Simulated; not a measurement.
# CaAg2Ge2: element swaps in one structure, part 2 of 4

The structure type of CaAg2Ge2 is kept and its elements are changed: Ca → Sn. Wanted are volume, gap and formation energy of each.

DFT PBEsol, scalar-relativistic, plane waves, PAW. The steps go on from the part before.

**3. Relaxing cell and atoms**

input.yaml reads:

```yaml
crystal:
  lattice:
    - [-2.165, 2.165, 5.465]
    - [2.165, -2.165, 5.465]
    - [2.165, 2.165, -5.465]
  atoms:
    - { symbol: Ca, position: [0.0, 0.0, 0.0] }
    - { symbol: Ag, position: [0.75, 0.25, 0.5] }
    - { symbol: Ag, position: [0.25, 0.75, 0.5] }
    - { symbol: Ge, position: [0.389, 0.389, 0.0] }
    - { symbol: Ge, position: [0.611, 0.611, 0.0] }
basis:
  ecutwfc: 420
kpoints:
  mp_grid: { grid: [12, 12, 12] }
hamiltonian:
  xc: pbesol
scf:
  occupations: { method: gaussian, width: 0.1 }
output:
  forces: true
  stress: true
  eigenvalues: true
  write_density: true
  write_potential: true
  elf: true
  volumetric_format: npy
relax:
  adjacent_minimum: "off"
  f_tol: 0.005
  max_steps: 80
  cell: { stress_tol: 0.05 }
```

Launch:

```bash
$ dft run input.yaml --threads 1 --pin off --max-ram 2560MiB --backend cpu --events-out ev --progress --plain --runs-dir out
```

The program printed:

```text
Warning: RAYON_NUM_THREADS=1 ignored (pool sized by the plan → 1); use --threads N
Engine: dft, x86_64-unknown-linux-gnu
Pseudopotentials: kind: paw
Pseudopotential: Ca, paw, valence charge 10, recommended cutoff 420 eV (normal), Ca.paw
Pseudopotential: Ag, paw, valence charge 19, recommended cutoff 420 eV (normal), Ag.paw
Pseudopotential: Ge, paw, valence charge 14, recommended cutoff 420 eV (normal), Ge.paw
Functional definition: PBEsol
  exchange = pbesol_x
  correlation = pbesol_c
Crystal: 5 atoms, lattice volume = 102.463 Å³
Basis set: ecut = 420 eV, 2003 PW (Γ), exchange–correlation on 90×90×90 points (8 copies of the dense FFT grid, shifted against one another)
Bands: 46, of which v1, the nominal top of the filled ones, is band 38 counted from 1 (37 counted from 0)
Symmetry: 16 space group operations
Space group: I4/mmm (ITA 139), of the structure as read, at distance tolerance 4.7e-5 Å
k-points: 163 of 1728
Non-local potential: Ca, projectors of the file, l = 0: 3, l = 1: 2, l = 2: 2
Non-local potential: Ag, projectors of the file, l = 0: 3, l = 1: 2, l = 2: 2, l = 3: 1
Non-local potential: Ge, projectors of the file, l = 0: 2, l = 1: 2, l = 2: 3, l = 3: 1
PAW form: soft (Blöchl's): semilocal exchange-correlation on the pseudo side does not see the compensation charge
PAW frozen core: Ca, regenerated for the run's functional, and the local potential with it (the file was generated under x = pbe(κ = 0.804, μ = 0.2195149727645171), c = pbe(β = 0.06672455060314922))
PAW frozen core: Ag, regenerated for the run's functional, and the local potential with it (the file was generated under x = pbe(κ = 0.804, μ = 0.2195149727645171), c = pbe(β = 0.06672455060314922))
PAW frozen core: Ge, regenerated for the run's functional, and the local potential with it (the file was generated under x = pbe(κ = 0.804, μ = 0.2195149727645171), c = pbe(β = 0.06672455060314922))
PAW one-centre angular grid: Ca, 110 points (default); XC on 64 Gauss nodes
PAW one-centre angular grid: Ag, 590 points (default); XC on 64 Gauss nodes
PAW one-centre angular grid: Ge, 590 points (default); XC on 64 Gauss nodes
Initial density: superposition of atomic densities (neutral atoms: chi_scale 0, normalization atom), corrected by the library's trained network
Initial wavefunctions: pseudopotential atomic-orbital guess
Functional: x = pbesol(κ = 0.804, μ = 0.12345679012345678), c = pbesol(β = 0.046)
SCF iter   1: F=—  HF=-25346.955734 eV  |F-HF|=—  |Δ(HF+E_count)|=         —  Δρ=4.97e-3  dr2=2.28e-2  ethr=1.77e-3  ⟨swp⟩=7.5  Hψ=29691  notcnv=0  defer=30
preconditioner: auto → Kerker (q_TF=auto, 2.596 Å⁻¹)  [metal: Δε(μ)=0.019 eV  Ē_g=16.553 eV  σ=0.100 eV  W_gap=0.10  n_scr=32 (ndim 8)  ℏωp=27.9 eV  f_vac=0.000  D(μ)=1.28/eV (n_scr^D=2)]
SCF iter   2: F=—  HF=-25346.949691 eV  |F-HF|=—  |Δ(HF+E_count)|=   6.04e-3  Δρ=1.47e-3  dr2=2.19e-3  ethr=3.00e-5  ⟨swp⟩=3.0  Hψ=16566  notcnv=0  defer=62
SCF iter   3: F=—  HF=-25346.949304 eV  |F-HF|=—  |Δ(HF+E_count)|=   3.87e-4  Δρ=7.18e-4  dr2=6.49e-4  ethr=2.88e-6  ⟨swp⟩=2.4  Hψ=9816  notcnv=0  defer=62
SCF iter   4: F=—  HF=-25346.949205 eV  |F-HF|=—  |Δ(HF+E_count)|=   9.97e-5  Δρ=1.75e-4  dr2=3.10e-5  ethr=8.54e-7  ⟨swp⟩=2.0  Hψ=11963  notcnv=0  defer=62
SCF iter   5: F=—  HF=-25346.949199 eV  |F-HF|=—  |Δ(HF+E_count)|=   5.27e-6  Δρ=8.65e-5  dr2=9.61e-6  ethr=4.08e-8  ⟨swp⟩=2.0  Hψ=11516  notcnv=0  defer=62
SCF iter   6: F=—  HF=-25346.949199 eV  |F-HF|=—  |Δ(HF+E_count)|=   7.28e-7  Δρ=2.66e-5  dr2=1.01e-6  ethr=1.26e-8  ⟨swp⟩=2.0  Hψ=11800  notcnv=0  defer=62
SCF iter   7: F=—  HF=-25346.949199 eV  |F-HF|=—  |Δ(HF+E_count)|=   1.38e-7  Δρ=8.49e-6  dr2=1.44e-7  ethr=1.33e-9  ⟨swp⟩=2.0  Hψ=7611  notcnv=0  defer=63
SCF iter   8: F=-25346.949199 eV  HF=-25346.949199 eV  |F-HF|=7.24e-9  |Δ(HF+E_count)|=   1.72e-9  Δρ=2.34e-6  dr2=1.20e-8  ethr=1.32e-10  ⟨swp⟩=11.4  Hψ=45606  notcnv=0
SCF 1 converged in 8 iterations: F = -25346.949199 eV  dr2 = 1.20e-8
relax step   1: F+E_penalty+E_count = -25346.94919886 eV  Δ(F+E_penalty+E_count) = +0.000e0 eV  max|allowed force component| = 8.715e-2 eV/Å  Δτ_max = 0.0000 Å  P = -2.418 GPa  Ω = 102.463 Å³  (8 SCF iters, dr2 threshold 1.00e-7 eV, accepted)
Crystal: 5 atoms, lattice volume = 98.633 Å³
Basis set: ecut = 420 eV, 1947 PW (Γ), exchange–correlation on 90×90×90 points (8 copies of the dense FFT grid, shifted against one another)
Initial density: handed on by an earlier stage of this run
Initial wavefunctions: those handed on with the density
iter 1 solved again at ethr=9.04e-5 eV; its pass at ethr=3.10e-3 eV (dr2=6.87e-2 eV) is discarded
SCF iter   1: F=—  HF=-25346.991879 eV  |F-HF|=—  |Δ(HF+E_count)|=         —  Δρ=5.65e-3  dr2=7.00e-2  ethr=9.04e-5  ⟨swp⟩=1.4  Hψ=31304  notcnv=0
preconditioner: auto → Kerker (q_TF=auto, 2.612 Å⁻¹)  [metal: Δε(μ)=0.017 eV  Ē_g=16.675 eV  σ=0.100 eV  W_gap=0.10  n_scr=32 (ndim 8)  ℏωp=28.5 eV  f_vac=0.000  D(μ)=1.29/eV (n_scr^D=2)]
SCF iter   2: F=—  HF=-25346.979295 eV  |F-HF|=—  |Δ(HF+E_count)|=   1.26e-2  Δρ=2.07e-3  dr2=1.40e-2  ethr=9.04e-5  ⟨swp⟩=2.0  Hψ=8790  notcnv=0
SCF iter   3: F=—  HF=-25346.976558 eV  |F-HF|=—  |Δ(HF+E_count)|=   2.74e-3  Δρ=1.06e-3  dr2=4.15e-3  ethr=1.85e-5  ⟨swp⟩=1.7  Hψ=7669  notcnv=0
SCF iter   4: F=—  HF=-25346.975455 eV  |F-HF|=—  |Δ(HF+E_count)|=   1.10e-3  Δρ=2.84e-4  dr2=1.67e-4  ethr=5.46e-6  ⟨swp⟩=2.0  Hψ=8544  notcnv=0
SCF iter   5: F=—  HF=-25346.975436 eV  |F-HF|=—  |Δ(HF+E_count)|=   1.96e-5  Δρ=1.17e-4  dr2=1.73e-5  ethr=2.20e-7  ⟨swp⟩=2.0  Hψ=12217  notcnv=0
SCF iter   6: F=—  HF=-25346.975428 eV  |F-HF|=—  |Δ(HF+E_count)|=   7.43e-6  Δρ=5.67e-5  dr2=3.34e-6  ethr=2.27e-8  ⟨swp⟩=2.0  Hψ=12222  notcnv=0
SCF iter   7: F=-25346.975427 eV  HF=-25346.975427 eV  |F-HF|=3.04e-8  |Δ(HF+E_count)|=   1.09e-6  Δρ=1.25e-5  dr2=1.57e-7  ethr=6.58e-10  ⟨swp⟩=7.1  Hψ=51030  notcnv=0
SCF 2 converged in 7 iterations: F = -25346.975427 eV  dr2 = 1.57e-7
relax step   2: F+E_penalty+E_count = -25346.97542723 eV  Δ(F+E_penalty+E_count) = -2.623e-2 eV  max|allowed force component| = 8.312e-2 eV/Å  Δτ_max = 0.0069 Å  P = +0.408 GPa  Ω = 98.633 Å³  energy of the carried Pulay correction = +6.784e-4 eV  (7 SCF iters, dr2 threshold 5.00e-7 eV, accepted)
Crystal: 5 atoms, lattice volume = 99.206 Å³
iter 1 solved again at ethr=2.08e-6 eV; its pass at ethr=3.10e-3 eV (dr2=1.58e-3 eV) is discarded
SCF iter   1: F=—  HF=-25346.977160 eV  |F-HF|=—  |Δ(HF+E_count)|=         —  Δρ=8.79e-4  dr2=1.78e-3  ethr=2.08e-6  ⟨swp⟩=2.0  Hψ=31046  notcnv=0
preconditioner: auto → Kerker (q_TF=auto, 2.610 Å⁻¹)  [metal: Δε(μ)=0.033 eV  Ē_g=16.759 eV  σ=0.100 eV  W_gap=0.18  n_scr=32 (ndim 8)  ℏωp=28.4 eV  f_vac=0.000  D(μ)=1.24/eV (n_scr^D=2)]
SCF iter   2: F=—  HF=-25346.976859 eV  |F-HF|=—  |Δ(HF+E_count)|=   3.01e-4  Δρ=3.55e-4  dr2=4.08e-4  ethr=2.08e-6  ⟨swp⟩=2.0  Hψ=9217  notcnv=0
SCF iter   3: F=—  HF=-25346.976766 eV  |F-HF|=—  |Δ(HF+E_count)|=   9.29e-5  Δρ=1.72e-4  dr2=1.29e-4  ethr=5.37e-7  ⟨swp⟩=1.5  Hψ=7617  notcnv=0
SCF iter   4: F=—  HF=-25346.976730 eV  |F-HF|=—  |Δ(HF+E_count)|=   3.59e-5  Δρ=6.55e-5  dr2=7.39e-6  ethr=1.70e-7  ⟨swp⟩=2.0  Hψ=8500  notcnv=0
SCF iter   5: F=—  HF=-25346.976728 eV  |F-HF|=—  |Δ(HF+E_count)|=   1.98e-6  Δρ=3.25e-5  dr2=1.03e-6  ethr=9.73e-9  ⟨swp⟩=2.3  Hψ=11088  notcnv=0
SCF iter   6: F=-25346.976728 eV  HF=-25346.976728 eV  |F-HF|=2.20e-7  |Δ(HF+E_count)|=   1.36e-7  Δρ=1.19e-5  dr2=1.02e-7  ethr=6.58e-10  ⟨swp⟩=9.4  Hψ=49922  notcnv=0
SCF 3 converged in 6 iterations: F = -25346.976728 eV  dr2 = 1.02e-7
relax step   3: F+E_penalty+E_count = -25346.97672767 eV  Δ(F+E_penalty+E_count) = -1.300e-3 eV  max|allowed force component| = 2.216e-3 eV/Å  Δτ_max = 0.0012 Å  P = -0.032 GPa  Ω = 99.206 Å³  energy of the carried Pulay correction = +5.753e-4 eV  (6 SCF iters, dr2 threshold 5.00e-7 eV, accepted)
Crystal: 5 atoms, lattice volume = 99.180 Å³
Basis set: ecut = 420 eV, 1945 PW (Γ), exchange–correlation on 90×90×90 points (8 copies of the dense FFT grid, shifted against one another)
iter 1 solved again at ethr=9.79e-9 eV; its pass at ethr=3.10e-3 eV (dr2=7.44e-6 eV) is discarded
SCF iter   1: F=—  HF=-25346.976761 eV  |F-HF|=—  |Δ(HF+E_count)|=         —  Δρ=6.69e-5  dr2=4.76e-6  ethr=9.79e-9  ⟨swp⟩=2.8  Hψ=30769  notcnv=0
preconditioner: auto → Kerker (q_TF=auto, 2.610 Å⁻¹)  [metal: Δε(μ)=0.037 eV  Ē_g=16.744 eV  σ=0.100 eV  W_gap=0.21  n_scr=32 (ndim 8)  ℏωp=28.4 eV  f_vac=0.000  D(μ)=1.24/eV (n_scr^D=2)]
SCF iter   2: F=—  HF=-25346.976760 eV  |F-HF|=—  |Δ(HF+E_count)|=   7.48e-7  Δρ=3.42e-5  dr2=1.05e-6  ethr=6.26e-9  ⟨swp⟩=2.3  Hψ=11090  notcnv=0
SCF iter   3: F=—  HF=-25346.976760 eV  |F-HF|=—  |Δ(HF+E_count)|=   2.48e-7  Δρ=1.48e-5  dr2=2.66e-7  ethr=1.38e-9  ⟨swp⟩=1.9  Hψ=11237  notcnv=0
SCF iter   4: F=—  HF=-25346.976760 eV  |F-HF|=—  |Δ(HF+E_count)|=   6.68e-8  Δρ=4.16e-6  dr2=3.72e-8  ethr=3.50e-10  ⟨swp⟩=2.0  Hψ=12196  notcnv=0
SCF iter   5: F=-25346.976760 eV  HF=-25346.976760 eV  |F-HF|=8.37e-9  |Δ(HF+E_count)|=   7.36e-9  Δρ=2.39e-6  dr2=1.49e-8  ethr=3.05e-11  ⟨swp⟩=6.8  Hψ=37973  notcnv=0
SCF 4 converged in 5 iterations: F = -25346.976760 eV  dr2 = 1.49e-8
relax step   4: F+E_penalty+E_count = -25346.97675990 eV  Δ(F+E_penalty+E_count) = -3.223e-5 eV  max|allowed force component| = 2.461e-3 eV/Å  Δτ_max = 0.0004 Å  P = -0.002 GPa  Ω = 99.180 Å³  energy of the carried Pulay correction = +5.799e-4 eV  (5 SCF iters, dr2 threshold 2.31e-8 eV, accepted)
Initial wavefunctions: pseudopotential atomic-orbital guess (no wavefunctions were taken with the density)
iter 1 solved again at ethr=1.12e-6 eV; its pass at ethr=3.10e-3 eV (dr2=8.50e-4 eV) is discarded
SCF iter   1: F=—  HF=-25346.976156 eV  |F-HF|=—  |Δ(HF+E_count)|=         —  Δρ=5.19e-5  dr2=5.07e-7  ethr=1.12e-6  ⟨swp⟩=3.3  Hψ=46864  notcnv=0
eigensolver tolerance schedule: the retry pair's looser diagonalisation over-reported the residual by 1673.67 of it (diagonalisation noise at 1.52 of the residual, at the tolerance the schedule requests for it); recorded, not acted on — ethr = c·dr2/N_el stays at c = 1.0e-1
SCF iter   2: F=—  HF=-25346.976128 eV  |F-HF|=—  |Δ(HF+E_count)|=   2.76e-5  Δρ=2.70e-5  dr2=1.79e-7  ethr=6.68e-10  ⟨swp⟩=2.3  Hψ=13858  notcnv=0
SCF iter   3: F=—  HF=-25346.976128 eV  |F-HF|=—  |Δ(HF+E_count)|=   6.51e-8  Δρ=9.59e-6  dr2=2.68e-8  ethr=2.36e-10  ⟨swp⟩=2.0  Hψ=13689  notcnv=0
SCF iter   4: F=—  HF=-25346.976128 eV  |F-HF|=—  |Δ(HF+E_count)|=   1.03e-9  Δρ=1.51e-6  dr2=2.74e-9  ethr=3.52e-11  ⟨swp⟩=2.0  Hψ=11800  notcnv=0
SCF iter   5: F=—  HF=-25346.976128 eV  |F-HF|=—  |Δ(HF+E_count)|=  2.33e-10  Δρ=5.69e-7  dr2=6.01e-10  ethr=3.60e-12  ⟨swp⟩=2.0  Hψ=12218  notcnv=0
SCF iter   6: F=—  HF=-25346.976128 eV  |F-HF|=—  |Δ(HF+E_count)|=  1.46e-11  Δρ=2.00e-7  dr2=9.61e-11  ethr=1.00e-12  ⟨swp⟩=2.0  Hψ=12213  notcnv=0
SCF iter   7: F=-25346.976128 eV  HF=-25346.976128 eV  |F-HF|=1.09e-11  |Δ(HF+E_count)|=  7.28e-12  Δρ=5.17e-8  dr2=5.61e-12  ethr=1.00e-12  ⟨swp⟩=5.1  Hψ=29878  notcnv=0
SCF 5 converged in 7 iterations: F = -25346.976128 eV  dr2 = 5.61e-12
relax step   5: F+E_penalty+E_count = -25346.97612843 eV  Δ(F+E_penalty+E_count) = +6.315e-4 eV  max|allowed force component| = 2.406e-3 eV/Å  Δτ_max = 0.0000 Å  P = +0.002 GPa  Ω = 99.180 Å³  stress off target by 3.74e-3 GPa  SCF on the basis re-selected at this cell (its energy is not comparable with the rows above)  (7 SCF iters)
basis re-selected at this cell: Δ(F+E_penalty+E_count) = +6.315e-4 eV, ΔP = +0.004 GPa vs the last step (what re-selecting the basis moved, of the pressure what is left beyond the Pulay correction that the steps carried, after the strain that the cell walked since its last selection, with what the two solves' SCF thresholds leave and, on support functions, any second-order correction that the steps lacked; it is no measure of the basis error at this ecutwfc). This SCF's stress stands 3.74e-3 GPa from its target on what of the cell is left free (relax.cell.stress_tol is 5.00e-2 GPa) and its largest allowed force component is 2.41e-3 eV/Å (relax.f_tol is 5.00e-3 eV/Å): within both
SCF converged after 7 iterations
Free energy (F): -25346.976128 eV
Harris-Foulkes:  -25346.976128 eV  (|F-HF|=1.09e-11)
Internal energy: -25346.969953 eV  (E = F + TS)
E sigma→0 (E₀):  -25346.973041 eV
Entropy (-TS):   -0.006175 eV (-1.235 meV/atom)
Fermi energy:    12.264649 eV
--- Per-component energies (eV) ---
  E_band       = -962.033916
  E_kinetic    = 1556.268394
  E_local      = -11137.015378  (includes V_loc(G=0)·N_el)
  E_nonlocal   = 1067.328224
  E_hartree    = 4916.494102
  E_xc         = -655.132131
  E_vxc        = -771.225136  (∫ρ·V_xc dr)
  E_paw        = -12462.049934  (= ΣΔE_a)
  E_vpaw       = -1510.379275  (= ΣTr[D̂ρ^β])
  E_aug_tail   = 0.001224  (compensation charges beyond the density's cutoff)
  E_ewald      = -8635.464599
  E_core_change = 2.600145  (= ΣΔE_core)
  E_smearing   = -0.006175  (= −TS)
  E_closure    = -0.000000  (closes the sum)
  Σ components = -25346.976128   (vs F -25346.976128, Δ=0.00e0)
--- Forces (eV/Å), atoms counted from 1 ---
  atom   1  Ca     0.00000000     0.00000000     0.00000000
  atom   2  Ag     0.00000000     0.00000000     0.00000000
  atom   3  Ag    -0.00000000     0.00000000    -0.00000000
  atom   4  Ge     0.00000000    -0.00000000    -0.00240649
  atom   5  Ge     0.00000000     0.00000000     0.00240649
  max |Σ_I F_I| component: 6.25e-17 eV/Å
--- Stress (GPa, compression-positive) ---
        0.003745      -0.000000      -0.000000
       -0.000000       0.003745      -0.000000
        0.000000      -0.000000      -0.001075
  P = ⅓ Tr σ = 0.0021 GPa (0.021 kbar)
--- Band table (eV; the first three rows and the last of 163) ---
  k-point 0: bands = ["-80.1751", "-80.1696", "-43.6840", "-43.6840", "-43.6813", "-43.6730", "-43.6398", "-43.6398", "-28.5709", "-12.1999", "-12.1006", "-12.1006", "-12.0289", "-12.0220", "-12.0168", "-12.0061", "-11.9929", "-11.9929", "-11.9302", "-9.6881", "-9.6576", "-9.6576", "1.3796", "4.0976", "5.8800", "6.3627", "6.4907", "6.4907", "7.5698", "7.5698", "7.6878", "7.7506", "8.0571", "8.6437", "8.6739", "11.5406", "11.5406", "12.9714", "12.9714", "13.2093", "14.6869", "15.7968", "15.8949", "16.1432", "16.3840", "17.2624"]
  k-point 1: bands = ["-80.1749", "-80.1698", "-43.6843", "-43.6810", "-43.6808", "-43.6732", "-43.6430", "-43.6395", "-28.5707", "-12.1998", "-12.1007", "-12.1006", "-12.0288", "-12.0223", "-12.0165", "-12.0062", "-11.9931", "-11.9929", "-11.9300", "-9.6877", "-9.6603", "-9.6596", "1.4567", "4.1172", "5.9603", "6.3647", "6.5022", "6.5456", "7.2789", "7.5747", "7.7247", "8.0068", "8.0234", "8.5036", "8.6157", "11.3182", "11.4293", "12.2148", "12.4903", "14.0757", "15.0806", "15.9419", "16.0827", "16.3612", "16.5083", "17.3532"]
  k-point 2: bands = ["-80.1744", "-80.1703", "-43.6851", "-43.6803", "-43.6740", "-43.6720", "-43.6520", "-43.6388", "-28.5701", "-12.1996", "-12.1009", "-12.1008", "-12.0283", "-12.0229", "-12.0158", "-12.0067", "-11.9935", "-11.9928", "-11.9293", "-9.6865", "-9.6670", "-9.6650", "1.6667", "4.1686", "6.1167", "6.3413", "6.6560", "6.7037", "7.0331", "7.5739", "7.6459", "7.8750", "8.0674", "8.3801", "8.5135", "10.9320", "11.1559", "11.4679", "11.8593", "15.0997", "15.3610", "15.7821", "16.2952", "16.9436", "17.5953", "17.9709"]
  k-point 162: bands = ["-80.1751", "-80.1696", "-43.6840", "-43.6840", "-43.6813", "-43.6729", "-43.6397", "-43.6397", "-28.5708", "-12.2001", "-12.1013", "-12.1013", "-12.0310", "-12.0201", "-12.0148", "-12.0079", "-11.9922", "-11.9922", "-11.9296", "-9.6919", "-9.6574", "-9.6574", "2.0646", "2.9392", "5.9252", "6.3668", "6.5535", "6.5535", "6.8598", "7.5191", "7.5191", "7.6396", "8.0573", "8.6738", "10.8099", "10.8099", "12.0165", "13.2986", "13.8052", "14.3880", "14.9310", "14.9310", "15.7280", "16.1569", "17.1249", "17.1249"]
--- Relaxed structure (4 steps of the walk, 4 accepted, 1 SCFs on fresh bases) ---
  F+E_penalty+E_count = -25346.97612843 eV   max|allowed force component| = 2.406e-3 eV/Å   (the final SCF, on the basis selected at the relaxed cell)
  cell:  # Å, volume = 99.1804 Å³
    - [-2.1461381350420314, 2.1461381350420314, 5.383322777238613]
    - [2.1461381350420314, -2.1461381350420314, 5.383322777238613]
    - [2.1461381350420314, 2.1461381350420314, -5.383322777238613]
  atoms:
    - { symbol: Ca, position: [1.2895359782535726e-20, 1.2895359782535756e-20, 3.613898567701222e-36] }
    - { symbol: Ag, position: [0.75, 0.25000000000000006, 0.5] }
    - { symbol: Ag, position: [0.25000000000000006, 0.75, 0.5] }
    - { symbol: Ge, position: [0.38843946379054384, 0.38843946379054384, 6.17567515671657e-35] }
    - { symbol: Ge, position: [0.6115605362094564, 0.6115605362094564, 7.619832637821646e-36] }
```

It took 3.6 min on 1 thread of Intel Xeon Platinum 8259CL at 2.50GHz (Skylake/Cascade Lake), shared host; peak memory 0.86 GiB.

Relaxation path:

```
step  E - E(step 1) (eV/cell)  largest force component (eV/Å)  pressure (GPa)  volume (Å³)
   1                   0.0000                          0.0871           -2.42       102.46
   2                  -0.0262                          0.0831            0.41        98.63
   3                  -0.0275                          0.0022           -0.03        99.21
   4                  -0.0276                          0.0025            0.00        99.18
   5                  -0.0269                          0.0024            0.00        99.18
```

Step 1 is the start. Step 5 repeats the geometry before it on a plane-wave basis chosen anew for that cell, so its energy need not be comparable with the rows above.

Lengths and angles in the start's conventional setting:

|  | before | after | change |
| --- | --- | --- | --- |
| a (Å) | 4.330 | 4.292 | -0.9 % |
| b (Å) | 4.330 | 4.292 | -0.9 % |
| c (Å) | 10.930 | 10.767 | -1.5 % |
| volume (Å³/atom) | 20.49 | 19.84 | -3.2 % |
| shortest distance (Å) | 2.426 | 2.402 | -1.0 % |
| space group (0.01 Å) | I4/mmm | I4/mmm | same |

Forces and stress were held to the start's 16 operations: a distortion of lower symmetry was not tested.

The maps below are laid out on this run's own conventional cell (a, b, c = 4.292, 4.292, 10.767 Å).

Density in a lattice plane of the grid's cell (edges 4.29 and 10.77 Å, at 0.000 of the third edge), which holds Ca and Ag and Ge.

Ten even steps from '0' (0.05 e/Å³) to '9' (43.68 e/Å³):
```
0000000000
0000000000
0000000000
0000010000
0000242000
0000010000
2000000000
9100000001
0000000000
0000000000
0000000000
9100000001
2000000000
0000010000
0000242000
0000010000
0000000000
0000000000
0000000000
1100000001
```
Columns run along the first of these edges and rows up along the second, over one cell in 10 and 20 even steps from the bottom left corner. Atoms in the plane (fractional): Ca at (0.00, 0.00), Ag at (0.50, 0.75), Ag at (0.50, 0.25), Ge at (0.00, 0.39), Ge at (0.00, 0.61).

ELF in the same plane.

Ten even steps from '0' (0.03) to '9' (0.86):
```
9940111049
3101222101
0012222210
0123565321
2223797322
4432565234
0243222342
0045323540
2455212554
7763101367
2455212554
0045323540
0243222342
4432565234
2223797322
0123565321
0012222210
3101222101
9940111049
8970000079
```
Columns run along the first of these edges and rows up along the second, over one cell in 10 and 20 even steps from the bottom left corner. Atoms in the plane (fractional): Ca at (0.00, 0.00), Ag at (0.50, 0.75), Ag at (0.50, 0.25), Ge at (0.00, 0.39), Ge at (0.00, 0.61).

Both are smooth fields of the valence electrons: close to the nuclei they are not physical.

Maxima of ELF outside the ion cores: 0.62 on the Ge–Ge line, 1.2 Å from Ge; 0.56 beside Ge, off the lines to its neighbours, 1.2 Å from Ge.

**4. The substitution Ca → Sn**

Ag2SnGe2 starts from the relaxed positions of CaAg2Ge2, with all lengths scaled by 0.964, a guess from tabulated radii.

**5. Probe: one point at the start (Ag2SnGe2)**

input.yaml reads:

```yaml
crystal:
  lattice:
    - [-2.0693466799, 2.0693466799, 5.1907008844]
    - [2.0693466799, -2.0693466799, 5.1907008844]
    - [2.0693466799, 2.0693466799, -5.1907008844]
  atoms:
    - { symbol: Sn, position: [0.0, 0.0, 0.0] }
    - { symbol: Ag, position: [0.75, 0.25, 0.5] }
    - { symbol: Ag, position: [0.25, 0.75, 0.5] }
    - { symbol: Ge, position: [0.3884394638, 0.3884394638, 0.0] }
    - { symbol: Ge, position: [0.6115605362, 0.6115605362, 0.0] }
basis:
  ecutwfc: 420
kpoints:
  mp_grid: { grid: [6, 6, 6] }
hamiltonian:
  xc: pbesol
scf:
  occupations: { method: gaussian, width: 0.1 }
output:
  forces: true
  stress: true
  eigenvalues: true
```

Launch:

```bash
$ dft run input.yaml --threads 1 --pin off --max-ram 2560MiB --backend cpu --events-out ev --progress --plain --runs-dir out
```

The program printed, shortened:

```text
Warning: RAYON_NUM_THREADS=1 ignored (pool sized by the plan → 1); use --threads N
[...]
Pseudopotentials: kind: paw
Pseudopotential: Sn, paw, valence charge 14, recommended cutoff 420 eV (normal), Sn.paw
Pseudopotential: Ag, paw, valence charge 19, recommended cutoff 420 eV (normal), Ag.paw
Pseudopotential: Ge, paw, valence charge 14, recommended cutoff 420 eV (normal), Ge.paw
Functional definition: PBEsol
[...]
Crystal: 5 atoms, lattice volume = 88.910 Å³
[...]
  atom   2  Ag     0.00000000     0.00000000     0.00000000
  atom   3  Ag    -0.00000000     0.00000000    -0.00000000
  atom   4  Ge     0.00000000     0.00000000     0.30004792
  atom   5  Ge     0.00000000    -0.00000000    -0.30004792
[...]
--- Stress (GPa, compression-positive) ---
       13.138842      -0.000000       0.000000
       -0.000000      13.138842      -0.000000
        0.000000      -0.000000      17.289085
  P = ⅓ Tr σ = 14.5223 GPa (145.223 kbar)
--- Band table (eV; the first three rows and the last of 30) ---
[...]
```

It took 7.6 s on 1 thread of Intel Xeon Platinum 8259CL at 2.50GHz (Skylake/Cascade Lake), shared host; peak memory 0.46 GiB.

The probe gives pressure 14.5 GPa, largest force 0.30 eV/Å, gap on this mesh none (metal). With stress or forces this large, a rough relaxation on a coarse mesh goes ahead of the careful one.

(Part 2 of 4 ends here.)
